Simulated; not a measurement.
# HfGeTe: structure and electronic properties, part 2 of 3

This session takes HfGeTe and sets out to find the equilibrium cell.

DFT r2SCAN, scalar-relativistic, plane waves, PAW.

### 3 A loose first relaxation

Contents of input.yaml:

```yaml
crystal:
  lattice:
    - [3.87, 0.0, 0.0]
    - [0.0, 3.87, 0.0]
    - [0.0, 0.0, 8.5]
  atoms:
    - { symbol: Hf, position: [0.0, 0.5, 0.241] }
    - { symbol: Hf, position: [0.5, 0.0, 0.759] }
    - { symbol: Ge, position: [0.0, 0.0, 0.0] }
    - { symbol: Ge, position: [0.5, 0.5, 0.0] }
    - { symbol: Te, position: [0.0, 0.5, 0.62] }
    - { symbol: Te, position: [0.5, 0.0, 0.38] }
basis:
  ecutwfc: 500
kpoints:
  mp_grid: { grid: [6, 6, 4] }
hamiltonian:
  xc: r2scan
scf:
  occupations: { method: gaussian, width: 0.1 }
output:
  forces: true
  stress: true
  eigenvalues: true
relax:
  adjacent_minimum: "off"
  f_tol: 0.05
  max_steps: 80
  cell: { stress_tol: 0.5 }
```

Launch:

```
$ dft run input.yaml --threads 1 --pin off --max-ram 2560MiB --backend cpu --events-out ev --progress --plain --runs-dir out
```

What it wrote:

```text
Warning: RAYON_NUM_THREADS=1 ignored (pool sized by the plan → 1); use --threads N
Engine: dft, aarch64-unknown-linux-gnu
Pseudopotentials: kind: paw
Pseudopotential: Hf, paw, valence charge 26, recommended cutoff 500 eV (meta_gga), Hf.paw
Pseudopotential: Ge, paw, valence charge 14, recommended cutoff 500 eV (meta_gga), Ge.paw
Pseudopotential: Te, paw, valence charge 16, recommended cutoff 500 eV (meta_gga), Te.paw
Functional definition: r2SCAN
  parameter k0 = 0.174
  parameter k1 = 0.065
  parameter a1 = 4.9479
  exchange = r2scan_x(k0 = k0, k1 = k1, a1 = a1)
  correlation = r2scan_c
Crystal: 6 atoms, lattice volume = 127.304 Å³
Basis set: ecut = 500 eV, 3155 PW (Γ), exchange–correlation on 120×120×256 points (64 copies of the dense FFT grid, shifted against one another)
Bands: 68, of which v1, the nominal top of the filled ones, is band 56 counted from 1 (55 counted from 0)
Symmetry: 16 space group operations
Space group: P4/nmm (ITA 129), of the structure as read, at distance tolerance 5.0e-5 Å
k-points: 30 of 144
Non-local potential: Hf, projectors of the file, l = 0: 3, l = 1: 2, l = 2: 2, l = 3: 3
Non-local potential: Ge, projectors of the file, l = 0: 2, l = 1: 2, l = 2: 3, l = 3: 1
Non-local potential: Te, projectors of the file, l = 0: 2, l = 1: 2, l = 2: 2, l = 3: 2
PAW form: soft (Blöchl's): semilocal exchange-correlation on the pseudo side does not see the compensation charge
PAW frozen core: Hf, regenerated for the run's functional (the file was generated under x = pbe(κ = 0.804, μ = 0.2195149727645171), c = pbe(β = 0.06672455060314922))
PAW frozen core: Ge, regenerated for the run's functional (the file was generated under x = pbe(κ = 0.804, μ = 0.2195149727645171), c = pbe(β = 0.06672455060314922))
PAW frozen core: Te, regenerated for the run's functional (the file was generated under x = pbe(κ = 0.804, μ = 0.2195149727645171), c = pbe(β = 0.06672455060314922))
PAW one-centre angular grid: Hf, 974 points (default); XC on 160 Gauss nodes
PAW one-centre angular grid: Ge, 590 points (default); XC on 160 Gauss nodes
PAW one-centre angular grid: Te, 590 points (default); XC on 160 Gauss nodes
Initial density: superposition of atomic densities (neutral atoms: chi_scale 0, normalization atom), corrected by the library's trained network
Initial wavefunctions: pseudopotential atomic-orbital guess
Functional: x = r2scan, c = r2scan; τ floored in thin density (d = 2e-4 eV/Å³)
SCF iter   1: F=—  HF=-54065.841103 eV  |F-HF|=—  |Δ(HF+E_count)|=         —  Δρ=6.79e-3  dr2=3.55e-2  dr2_τ=6.88e-2  ethr=1.77e-3  ⟨swp⟩=5.7  Hψ=6918  notcnv=0  defer=3
preconditioner: auto → Kerker (q_TF=auto, 2.671 Å⁻¹)  [metal: Δε(μ)=0.065 eV  Ē_g=16.836 eV  σ=0.100 eV  W_gap=0.34  n_scr=38 (ndim 8)  ℏωp=28.7 eV  f_vac=0.000  D(μ)=0.81/eV (n_scr^D=2)]
SCF iter   2: F=—  HF=-54065.941125 eV  |F-HF|=—  |Δ(HF+E_count)|=   1.00e-1  Δρ=4.04e-3  dr2=2.66e-2  dr2_τ=1.65e-3  ethr=3.17e-5  ⟨swp⟩=2.1  Hψ=4292  notcnv=0  defer=155
preconditioner: auto → Resta (q_TF=auto, 2.671 Å⁻¹)  ε∞=4.0  [insulator: Δε(μ)=0.220 eV  Ē_g=16.623 eV  σ=0.100 eV  W_gap=0.52  n_scr=38 (ndim 8)  ℏωp=28.7 eV  f_vac=0.000  D(μ)=0.82/eV (n_scr^D=2)  ε∞_Penn≈4.0]
SCF iter   3: F=—  HF=-54065.941225 eV  |F-HF|=—  |Δ(HF+E_count)|=   9.99e-5  Δρ=2.55e-3  dr2=6.39e-3  dr2_τ=5.50e-4  ethr=2.38e-5  ⟨swp⟩=2.0  Hψ=2711  notcnv=0  defer=155
SCF iter   4: F=—  HF=-54065.944110 eV  |F-HF|=—  |Δ(HF+E_count)|=   2.89e-3  Δρ=8.24e-4  dr2=8.76e-4  dr2_τ=3.17e-5  ethr=5.71e-6  ⟨swp⟩=2.0  Hψ=3026  notcnv=0  defer=155
SCF iter   5: F=—  HF=-54065.944090 eV  |F-HF|=—  |Δ(HF+E_count)|=   2.01e-5  Δρ=2.28e-4  dr2=5.32e-5  dr2_τ=1.74e-6  ethr=7.82e-7  ⟨swp⟩=2.0  Hψ=3029  notcnv=0  defer=155
SCF iter   6: F=—  HF=-54065.944116 eV  |F-HF|=—  |Δ(HF+E_count)|=   2.60e-5  Δρ=6.23e-5  dr2=4.44e-6  dr2_τ=2.03e-7  ethr=4.75e-8  ⟨swp⟩=2.5  Hψ=3130  notcnv=0  defer=155
SCF iter   7: F=—  HF=-54065.944121 eV  |F-HF|=—  |Δ(HF+E_count)|=   4.93e-6  Δρ=1.61e-5  dr2=3.16e-7  dr2_τ=7.95e-9  ethr=3.96e-9  ⟨swp⟩=2.0  Hψ=3569  notcnv=0  defer=155
SCF iter   8: F=-54065.944122 eV  HF=-54065.944122 eV  |F-HF|=2.85e-8  |Δ(HF+E_count)|=   2.64e-7  Δρ=4.22e-6  dr2=5.08e-8  dr2_τ=3.86e-9  ethr=8.93e-11  ⟨swp⟩=9.7  Hψ=9535  notcnv=0
SCF 1 converged in 8 iterations: F = -54065.944122 eV  dr2 = 5.08e-8
relax step   1: F+E_penalty+E_count = -54065.94412151 eV  Δ(F+E_penalty+E_count) = +0.000e0 eV  max|allowed force component| = 6.312e-1 eV/Å  Δτ_max = 0.0000 Å  P = +1.254 GPa  Ω = 127.304 Å³  (8 SCF iters, dr2 threshold 1.00e-7 eV, accepted)
Crystal: 6 atoms, lattice volume = 130.206 Å³
Basis set: ecut = 500 eV, 3287 PW (Γ), exchange–correlation on 120×120×256 points (64 copies of the dense FFT grid, shifted against one another)
Initial density: handed on by an earlier stage of this run
Initial wavefunctions: those handed on with the density
iter 1 solved again at ethr=9.65e-4 eV; its pass at ethr=3.10e-3 eV (dr2=1.08e0 eV) is discarded
SCF iter   1: F=—  HF=-54065.142593 eV  |F-HF|=—  |Δ(HF+E_count)|=         —  Δρ=1.24e-2  dr2=1.08e0  dr2_τ=2.56e0  ethr=9.65e-4  ⟨swp⟩=1.3  Hψ=10575  notcnv=0
preconditioner: auto → Kerker (q_TF=auto, 2.661 Å⁻¹)  [metal: Δε(μ)=0.044 eV  Ē_g=16.452 eV  σ=0.100 eV  W_gap=0.24  n_scr=38 (ndim 8)  ℏωp=28.4 eV  f_vac=0.000  D(μ)=1.18/eV (n_scr^D=2)]
SCF iter   2: F=—  HF=-54065.918555 eV  |F-HF|=—  |Δ(HF+E_count)|=   7.76e-1  Δρ=7.77e-3  dr2=6.02e-1  dr2_τ=1.54e-3  ethr=9.65e-4  ⟨swp⟩=2.9  Hψ=3710  notcnv=0
SCF iter   3: F=—  HF=-54065.836322 eV  |F-HF|=—  |Δ(HF+E_count)|=   8.22e-2  Δρ=3.20e-3  dr2=6.05e-2  dr2_τ=1.07e-3  ethr=5.38e-4  ⟨swp⟩=3.0  Hψ=2736  notcnv=0
SCF iter   4: F=—  HF=-54065.830019 eV  |F-HF|=—  |Δ(HF+E_count)|=   6.30e-3  Δρ=1.72e-3  dr2=1.20e-2  dr2_τ=2.53e-4  ethr=5.40e-5  ⟨swp⟩=1.1  Hψ=2374  notcnv=0  defer=3
SCF iter   5: F=—  HF=-54065.830918 eV  |F-HF|=—  |Δ(HF+E_count)|=   8.99e-4  Δρ=9.63e-4  dr2=1.67e-3  dr2_τ=1.16e-4  ethr=1.07e-5  ⟨swp⟩=2.0  Hψ=3113  notcnv=0  defer=3
SCF iter   6: F=—  HF=-54065.830128 eV  |F-HF|=—  |Δ(HF+E_count)|=   7.90e-4  Δρ=4.95e-4  dr2=4.12e-4  dr2_τ=2.67e-5  ethr=1.49e-6  ⟨swp⟩=2.0  Hψ=3579  notcnv=0  defer=3
SCF iter   7: F=—  HF=-54065.830163 eV  |F-HF|=—  |Δ(HF+E_count)|=   3.53e-5  Δρ=1.54e-4  dr2=5.33e-5  dr2_τ=2.76e-7  ethr=3.68e-7  ⟨swp⟩=2.0  Hψ=3219  notcnv=0  defer=3
SCF iter   8: F=—  HF=-54065.830172 eV  |F-HF|=—  |Δ(HF+E_count)|=   9.23e-6  Δρ=6.46e-5  dr2=5.27e-6  dr2_τ=1.06e-7  ethr=4.76e-8  ⟨swp⟩=2.0  Hψ=3039  notcnv=0  defer=3
SCF iter   9: F=—  HF=-54065.830169 eV  |F-HF|=—  |Δ(HF+E_count)|=   2.85e-6  Δρ=2.36e-5  dr2=9.18e-7  dr2_τ=2.88e-8  ethr=4.71e-9  ⟨swp⟩=2.0  Hψ=3039  notcnv=0  defer=3
SCF iter  10: F=-54065.830170 eV  HF=-54065.830170 eV  |F-HF|=9.44e-9  |Δ(HF+E_count)|=   2.67e-7  Δρ=9.82e-6  dr2=1.88e-7  dr2_τ=5.60e-9  ethr=5.36e-10  ⟨swp⟩=9.3  Hψ=9288  notcnv=0
SCF 2 converged in 10 iterations: F = -54065.830170 eV  dr2 = 1.88e-7
relax step   2: F+E_penalty+E_count = -54065.83016961 eV  Δ(F+E_penalty+E_count) = +1.140e-1 eV  max|allowed force component| = 1.195e0 eV/Å  Δτ_max = 0.1195 Å  P = -1.279 GPa  Ω = 130.206 Å³  energy of the carried Pulay correction = -5.805e-4 eV  (10 SCF iters, dr2 threshold 6.00e-7 eV, rejected (line search))
Crystal: 6 atoms, lattice volume = 128.753 Å³
Basis set: ecut = 500 eV, 3271 PW (Γ), exchange–correlation on 120×120×256 points (64 copies of the dense FFT grid, shifted against one another)
iter 1 solved again at ethr=3.84e-4 eV; its pass at ethr=3.10e-3 eV (dr2=4.30e-1 eV) is discarded
SCF iter   1: F=—  HF=-54065.599274 eV  |F-HF|=—  |Δ(HF+E_count)|=         —  Δρ=8.07e-3  dr2=4.26e-1  dr2_τ=1.08e0  ethr=3.84e-4  ⟨swp⟩=1.3  Hψ=7829  notcnv=0
preconditioner: auto → Resta (q_TF=auto, 2.666 Å⁻¹)  ε∞=3.9  [insulator: Δε(μ)=0.212 eV  Ē_g=16.678 eV  σ=0.100 eV  W_gap=0.54  n_scr=38 (ndim 8)  ℏωp=28.5 eV  f_vac=0.000  D(μ)=0.87/eV (n_scr^D=2)  ε∞_Penn≈3.9]
SCF iter   2: F=—  HF=-54065.975322 eV  |F-HF|=—  |Δ(HF+E_count)|=   3.76e-1  Δρ=2.93e-3  dr2=6.38e-3  dr2_τ=1.53e-3  ethr=3.80e-4  ⟨swp⟩=3.0  Hψ=4263  notcnv=0
SCF iter   3: F=—  HF=-54065.976354 eV  |F-HF|=—  |Δ(HF+E_count)|=   1.03e-3  Δρ=1.43e-3  dr2=8.81e-4  dr2_τ=7.41e-5  ethr=5.69e-6  ⟨swp⟩=2.0  Hψ=3504  notcnv=0
SCF iter   4: F=—  HF=-54065.976766 eV  |F-HF|=—  |Δ(HF+E_count)|=   4.12e-4  Δρ=5.67e-4  dr2=1.84e-4  dr2_τ=2.01e-5  ethr=7.87e-7  ⟨swp⟩=2.0  Hψ=3565  notcnv=0
SCF iter   5: F=—  HF=-54065.976879 eV  |F-HF|=—  |Δ(HF+E_count)|=   1.13e-4  Δρ=1.35e-4  dr2=2.54e-5  dr2_τ=3.49e-6  ethr=1.64e-7  ⟨swp⟩=2.0  Hψ=3205  notcnv=0
SCF iter   6: F=—  HF=-54065.976890 eV  |F-HF|=—  |Δ(HF+E_count)|=   1.09e-5  Δρ=6.90e-5  dr2=5.88e-6  dr2_τ=1.84e-7  ethr=2.27e-8  ⟨swp⟩=2.0  Hψ=3567  notcnv=0
SCF iter   7: F=—  HF=-54065.976897 eV  |F-HF|=—  |Δ(HF+E_count)|=   6.65e-6  Δρ=2.45e-5  dr2=5.89e-7  dr2_τ=2.08e-8  ethr=5.25e-9  ⟨swp⟩=2.0  Hψ=3205  notcnv=0
SCF iter   8: F=—  HF=-54065.976897 eV  |F-HF|=—  |Δ(HF+E_count)|=   4.42e-7  Δρ=5.03e-6  dr2=4.08e-8  dr2_τ=7.25e-10  ethr=5.26e-10  ⟨swp⟩=2.0  Hψ=3567  notcnv=0
SCF iter   9: F=-54065.976897 eV  HF=-54065.976897 eV  |F-HF|=1.78e-9  |Δ(HF+E_count)|=   2.34e-8  Δρ=1.33e-6  dr2=2.65e-9  dr2_τ=4.59e-10  ethr=5.36e-12  ⟨swp⟩=9.4  Hψ=9009  notcnv=0
SCF 3 converged in 9 iterations: F = -54065.976897 eV  dr2 = 2.65e-9
relax step   3: F+E_penalty+E_count = -54065.97689705 eV  Δ(F+E_penalty+E_count) = -3.278e-2 eV  max|allowed force component| = 8.305e-2 eV/Å  Δτ_max = 0.0413 Å  P = -0.172 GPa  Ω = 128.753 Å³  energy of the carried Pulay correction = -2.915e-4 eV  (9 SCF iters, accepted)
Crystal: 6 atoms, lattice volume = 128.579 Å³
Basis set: ecut = 500 eV, 3215 PW (Γ), exchange–correlation on 120×120×256 points (64 copies of the dense FFT grid, shifted against one another)
iter 1 solved again at ethr=1.45e-6 eV; its pass at ethr=3.10e-3 eV (dr2=1.62e-3 eV) is discarded
SCF iter   1: F=—  HF=-54065.975482 eV  |F-HF|=—  |Δ(HF+E_count)|=         —  Δρ=5.12e-4  dr2=1.63e-3  dr2_τ=4.40e-3  ethr=1.45e-6  ⟨swp⟩=1.8  Hψ=6580  notcnv=0
preconditioner: auto → Resta (q_TF=auto, 2.666 Å⁻¹)  ε∞=4.0  [insulator: Δε(μ)=0.205 eV  Ē_g=16.602 eV  σ=0.100 eV  W_gap=0.55  n_scr=38 (ndim 8)  ℏωp=28.5 eV  f_vac=0.000  D(μ)=0.85/eV (n_scr^D=2)  ε∞_Penn≈4.0]
SCF iter   2: F=—  HF=-54065.977523 eV  |F-HF|=—  |Δ(HF+E_count)|=   2.04e-3  Δρ=1.84e-4  dr2=2.70e-5  dr2_τ=6.51e-6  ethr=1.45e-6  ⟨swp⟩=2.0  Hψ=3723  notcnv=0
SCF iter   3: F=—  HF=-54065.977509 eV  |F-HF|=—  |Δ(HF+E_count)|=   1.40e-5  Δρ=8.99e-5  dr2=3.90e-6  dr2_τ=5.57e-7  ethr=2.41e-8  ⟨swp⟩=2.0  Hψ=3320  notcnv=0
SCF iter   4: F=—  HF=-54065.977510 eV  |F-HF|=—  |Δ(HF+E_count)|=   2.35e-7  Δρ=5.03e-5  dr2=1.14e-6  dr2_τ=1.43e-7  ethr=3.48e-9  ⟨swp⟩=2.0  Hψ=3718  notcnv=0
SCF iter   5: F=-54065.977511 eV  HF=-54065.977510 eV  |F-HF|=3.76e-8  |Δ(HF+E_count)|=   8.13e-7  Δρ=1.29e-5  dr2=1.38e-7  dr2_τ=1.07e-8  ethr=3.85e-10  ⟨swp⟩=6.1  Hψ=8658  notcnv=0
SCF 4 converged in 5 iterations: F = -54065.977511 eV  dr2 = 1.38e-7
relax step   4: F+E_penalty+E_count = -54065.97751053 eV  Δ(F+E_penalty+E_count) = -6.135e-4 eV  max|allowed force component| = 4.451e-3 eV/Å  Δτ_max = 0.0050 Å  P = -0.006 GPa  Ω = 128.579 Å³  energy of the carried Pulay correction = -2.568e-4 eV  (5 SCF iters, dr2 threshold 4.31e-7 eV, accepted)
Initial wavefunctions: pseudopotential atomic-orbital guess (no wavefunctions were taken with the density)
iter 1 solved again at ethr=4.81e-8 eV; its pass at ethr=3.10e-3 eV (dr2=5.39e-5 eV) is discarded
SCF iter   1: F=—  HF=-54065.977756 eV  |F-HF|=—  |Δ(HF+E_count)|=         —  Δρ=4.95e-5  dr2=1.84e-7  dr2_τ=7.99e-8  ethr=4.81e-8  ⟨swp⟩=4.0  Hψ=12970  notcnv=0
preconditioner: auto → Resta (q_TF=auto, 2.666 Å⁻¹)  ε∞=4.0  [insulator: Δε(μ)=0.199 eV  Ē_g=16.597 eV  σ=0.100 eV  W_gap=0.54  n_scr=38 (ndim 8)  ℏωp=28.5 eV  f_vac=0.000  D(μ)=0.84/eV (n_scr^D=2)  ε∞_Penn≈4.0]
SCF iter   2: F=—  HF=-54065.977772 eV  |F-HF|=—  |Δ(HF+E_count)|=   1.68e-5  Δρ=2.57e-5  dr2=7.85e-8  dr2_τ=1.68e-7  ethr=1.65e-10  ⟨swp⟩=2.1  Hψ=3587  notcnv=0
SCF iter   3: F=—  HF=-54065.977780 eV  |F-HF|=—  |Δ(HF+E_count)|=   7.80e-6  Δρ=8.26e-6  dr2=1.77e-8  dr2_τ=1.58e-8  ethr=7.01e-11  ⟨swp⟩=2.0  Hψ=2659  notcnv=0
SCF iter   4: F=-54065.977781 eV  HF=-54065.977781 eV  |F-HF|=3.24e-8  |Δ(HF+E_count)|=   7.54e-7  Δρ=1.72e-6  dr2=1.17e-9  dr2_τ=6.93e-10  ethr=5.36e-12  ⟨swp⟩=6.4  Hψ=8494  notcnv=0
SCF 5 converged in 4 iterations: F = -54065.977781 eV  dr2 = 1.17e-9
relax step   5: F+E_penalty+E_count = -54065.97778107 eV  Δ(F+E_penalty+E_count) = -2.705e-4 eV  max|allowed force component| = 4.691e-3 eV/Å  Δτ_max = 0.0000 Å  P = -0.004 GPa  Ω = 128.579 Å³  stress off target by 2.59e-2 GPa  SCF on the basis re-selected at this cell (its energy is not comparable with the rows above)  (4 SCF iters)
basis re-selected at this cell: Δ(F+E_penalty+E_count) = -2.705e-4 eV, ΔP = +0.001 GPa vs the last step (what re-selecting the basis moved, of the pressure what is left beyond the Pulay correction that the steps carried, after the strain that the cell walked since its last selection, with what the two solves' SCF thresholds leave and, on support functions, any second-order correction that the steps lacked; it is no measure of the basis error at this ecutwfc). This SCF's stress stands 2.59e-2 GPa from its target on what of the cell is left free (relax.cell.stress_tol is 5.00e-1 GPa) and its largest allowed force component is 4.69e-3 eV/Å (relax.f_tol is 5.00e-2 eV/Å): within both
SCF converged after 4 iterations
Free energy (F): -54065.977781 eV
Harris-Foulkes:  -54065.977781 eV  (|F-HF|=3.24e-8)
Internal energy: -54065.973561 eV  (E = F + TS)
E sigma→0 (E₀):  -54065.975671 eV
Entropy (-TS):   -0.004220 eV (-0.703 meV/atom)
Fermi energy:    15.667986 eV
--- Per-component energies (eV) ---
  E_band       = -676.593386
  E_kinetic    = 1431.685776
  E_local      = -17485.701587  (includes V_loc(G=0)·N_el)
  E_nonlocal   = -2279.756588
  E_hartree    = 8569.291082
  E_xc         = -937.347113
  E_vxc        = -948.056815  (∫ρ·V_xc dr)
  E_paw        = -27341.819689  (= ΣΔE_a)
  E_vpaw       = 1417.012278  (= ΣTr[D̂ρ^β])
  E_aug_tail   = -0.000042  (compensation charges beyond the density's cutoff)
  E_vtau       = 49.641942  (kinetic-family band-sum trace: ∫τ·v_τ [+ j·A + Jᵃ·Aᵃ] dr)
  E_ewald      = -16021.366623
  E_core_change = -0.958777  (= ΣΔE_core)
  E_smearing   = -0.004220  (= −TS)
  E_closure    = -0.000000  (closes the sum)
  Σ components = -54065.977781   (vs F -54065.977781, Δ=0.00e0)
--- Forces (eV/Å), atoms counted from 1 ---
  atom   1  Hf     0.00000000     0.00000000    -0.00469131
  atom   2  Hf    -0.00000000     0.00000000     0.00469131
  atom   3  Ge    -0.00000000     0.00000000     0.00000000
  atom   4  Ge     0.00000000     0.00000000    -0.00000000
  atom   5  Te     0.00000000     0.00000000     0.00068265
  atom   6  Te    -0.00000000     0.00000000    -0.00068265
  max |Σ_I F_I| component: 6.94e-18 eV/Å
--- Stress (GPa, compression-positive) ---
       -0.019672      -0.000000      -0.000000
       -0.000000      -0.019672      -0.000000
       -0.000000      -0.000000       0.025916
  P = ⅓ Tr σ = -0.0045 GPa (-0.045 kbar)
--- Band table (eV; the first three rows and the last of 30) ---
  k-point 0: bands = ["-48.9678", "-48.9677", "-22.5286", "-22.5138", "-22.5117", "-22.5058", "-22.5058", "-22.5029", "-22.5003", "-22.4889", "-22.4889", "-22.4881", "-16.9719", "-16.9719", "-16.9709", "-16.9709", "-16.9458", "-16.9316", "-9.4641", "-9.3823", "-9.2626", "-9.2615", "-9.2615", "-9.2321", "-9.1924", "-9.1924", "-9.1556", "-9.1470", "1.4066", "2.5620", "2.5620", "2.5621", "2.5621", "2.5652", "2.5821", "2.5848", "2.5910", "2.5913", "2.5942", "2.5957", "2.5957", "2.5982", "2.5982", "3.5034", "3.7674", "10.4866", "10.8083", "11.0192", "12.2029", "12.2029", "12.8972", "12.8972", "13.5647", "14.4379", "14.4379", "15.2994", "15.8596", "15.8667", "17.1368", "17.2720", "17.3501", "17.3501", "19.1515", "20.3174", "20.4946", "20.4946", "20.5872", "21.0055"]
  k-point 1: bands = ["-48.9677", "-48.9677", "-22.5286", "-22.5138", "-22.5117", "-22.5058", "-22.5058", "-22.5029", "-22.5004", "-22.4889", "-22.4889", "-22.4881", "-16.9720", "-16.9720", "-16.9708", "-16.9708", "-16.9437", "-16.9337", "-9.4641", "-9.3823", "-9.2626", "-9.2615", "-9.2615", "-9.2322", "-9.1924", "-9.1924", "-9.1556", "-9.1470", "1.4724", "2.5597", "2.5620", "2.5620", "2.5622", "2.5622", "2.5822", "2.5846", "2.5910", "2.5912", "2.5947", "2.5959", "2.5959", "2.5979", "2.5979", "3.0406", "4.2374", "9.6922", "11.0272", "11.9079", "12.2313", "12.2313", "12.8342", "12.8342", "13.4933", "14.4829", "14.4829", "14.6822", "15.9686", "16.0567", "17.1557", "17.2517", "17.4244", "17.4244", "18.9207", "20.0553", "20.2541", "20.2541", "20.2611", "20.6547"]
  k-point 2: bands = ["-48.9677", "-48.9677", "-22.5286", "-22.5138", "-22.5117", "-22.5058", "-22.5058", "-22.5029", "-22.5004", "-22.4889", "-22.4889", "-22.4881", "-16.9721", "-16.9721", "-16.9708", "-16.9708", "-16.9393", "-16.9381", "-9.4641", "-9.3823", "-9.2626", "-9.2615", "-9.2615", "-9.2322", "-9.1924", "-9.1924", "-9.1556", "-9.1470", "1.5529", "2.5438", "2.5619", "2.5619", "2.5623", "2.5623", "2.5824", "2.5845", "2.5911", "2.5911", "2.5958", "2.5962", "2.5962", "2.5977", "2.5977", "2.7887", "4.4968", "9.3199", "11.0354", "12.2652", "12.2652", "12.7679", "12.7679", "13.2769", "13.3396", "13.4277", "14.5256", "14.5256", "16.2698", "16.2717", "17.1966", "17.2093", "17.5074", "17.5074", "18.3907", "19.5230", "20.0260", "20.0260", "20.3423", "20.6270"]
  k-point 29: bands = ["-48.9653", "-48.9653", "-22.5265", "-22.5265", "-22.5102", "-22.5102", "-22.4962", "-22.4962", "-22.4890", "-22.4890", "-22.4889", "-22.4889", "-17.0235", "-17.0235", "-17.0226", "-17.0226", "-16.9226", "-16.9226", "-9.3633", "-9.3633", "-9.2948", "-9.2948", "-9.2699", "-9.2699", "-9.1864", "-9.1864", "-9.1537", "-9.1537", "2.5557", "2.5557", "2.5636", "2.5636", "2.5638", "2.5638", "2.5900", "2.5900", "2.5936", "2.5936", "2.5941", "2.5941", "2.5964", "2.5964", "3.7788", "3.7788", "7.2441", "7.2441", "9.4751", "9.4751", "9.7786", "9.7786", "11.9705", "11.9705", "12.5532", "12.5532", "13.3800", "13.3800", "16.9767", "16.9767", "18.3454", "18.3454", "18.6872", "18.6872", "19.6104", "19.6104", "20.6147", "20.6147", "20.7685", "20.7685"]
--- Relaxed structure (4 steps of the walk, 3 accepted, 1 SCFs on fresh bases) ---
  F+E_penalty+E_count = -54065.97778107 eV   max|allowed force component| = 4.691e-3 eV/Å   (the final SCF, on the basis selected at the relaxed cell)
  cell:  # Å, volume = 128.5794 Å³
    - [3.884989559169376, 0.0, 0.0]
    - [0.0, 3.884989559169376, 0.0]
    - [0.0, 0.0, 8.519062414884536]
  atoms:
    - { symbol: Hf, position: [2.928914778689676e-35, 0.5, 0.24527344001266665] }
    - { symbol: Hf, position: [0.5, 3.6287439735978285e-36, 0.7547265599873336] }
    - { symbol: Ge, position: [-2.9807539783125014e-35, 1.2959799905706531e-36, 5.102127870519977e-20] }
    - { symbol: Ge, position: [0.5, 0.5, 5.102127870520067e-20] }
    - { symbol: Te, position: [5.183919962282607e-37, 0.5, 0.6226481172333389] }
    - { symbol: Te, position: [0.5, -4.147135969826089e-36, 0.3773518827666612] }
```

It took 2.8 min on 1 thread of Arm Neoverse V2, shared host; peak memory 0.8 GiB.

The steps of the relaxation:

```csv
step,energy from step 1 (eV/cell),largest force component (eV/Å),pressure (GPa),volume (Å³)
1,0.0000,0.6312,1.25,127.30
2,0.1140,1.1946,-1.28,130.21
3,-0.0328,0.0830,-0.17,128.75
4,-0.0334,0.0045,-0.01,128.58
5,-0.0337,0.0047,0.00,128.58
```

Step 1 is the start. Step 5 repeats the geometry before it on a plane-wave basis chosen anew for that cell, so its energy need not be comparable with the rows above. Step 2 was tried and not accepted.

|  | before | after | change |
| --- | --- | --- | --- |
| a (Å) | 3.870 | 3.885 | +0.4 % |
| b (Å) | 3.870 | 3.885 | +0.4 % |
| c (Å) | 8.500 | 8.519 | +0.2 % |
| volume (Å³/atom) | 21.22 | 21.43 | +1.0 % |
| shortest distance (Å) | 2.737 | 2.747 | +0.4 % |
| space group (0.01 Å) | P4/nmm | P4/nmm | same |

The run keeps the 16 symmetry operations of the start, so it could not have lowered the symmetry.

(Part 2 of 3 ends here.)
